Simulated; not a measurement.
Crystal: YCu2S2.

```
Y Cu S
1.0
     3.92740    0.00000    0.00000
    -1.96370    3.40123    0.00000
     0.00000    0.00000    6.41411
Y Cu S
1 2 2
Direct
  0.00000 0.00000 0.00000
  0.33333 0.66667 0.34164
  0.66667 0.33333 0.65836
  0.33333 0.66667 0.73261
  0.66667 0.33333 0.26739
```

The cell comes from a database or a generator and needn't be the stable form of this composition.

| Quantity | Value |
| --- | --- |
| Program | unnamed code |
| Task | single point |
| Functional | PBE |
| Potentials or basis | built-in PAW |
| Cutoff | 420 eV (not typed: the program's choice for these potentials) |
| k mesh | 8 × 8 × 4 |
| Occupations | fermi-dirac, width 0.05 eV |
| Spin | no spin polarisation |

On this cell: pressure 0.3 GPa; largest force 0.077 eV/Å; band gap on the k mesh none (metal or under the smearing width).

The same run follows on a disturbed copy (atoms moved at random, drawn with an rms of 0.05 Å):

```
CELL_PARAMETERS angstrom
3.92740 0.00000 0.00000
-1.96370 3.40123 0.00000
0.00000 0.00000 6.41411
ATOMIC_POSITIONS crystal
Y 0.98737 0.99357 0.00195
Cu 0.32858 0.66415 0.33711
Cu 0.67677 0.33659 0.66380
S 0.33315 0.66188 0.73384
S 0.67618 0.33557 0.26967
```

Problem. What changes?

Solution. The energy (extrapolated to zero smearing) moves by +2.9 meV/atom; pressure 0.6 GPa; largest force 0.395 eV/Å; band gap on the k mesh none (metal or under the smearing width).

Forces on the atoms (eV/Å):
```
Y    0.295  0.095 -0.037
Cu   0.172  0.077 -0.015
Cu  -0.136 -0.111  0.037
S    0.029  0.098  0.003
S   -0.361 -0.160  0.011
```

Stress tensor (GPa, compression positive):
```
1.00 0.58 0.24
0.58 0.25 0.08
0.24 0.08 0.54
```

Caveats: the run has no spin polarisation.

Run times: of two timed runs behind this (PBE single point; inputs of 5 atoms), the shorter took 9.3 s of wall time and the longer 44 s, on 2 threads of Intel Xeon at 2.5 GHz (Skylake/Cascade Lake). Launch command: `dft run input.yaml --threads 2 --pin off --max-ram 5120MiB --backend cpu --events-out ev --progress --plain --runs-dir out`. The hosts were shared with other jobs. The program was a development build.
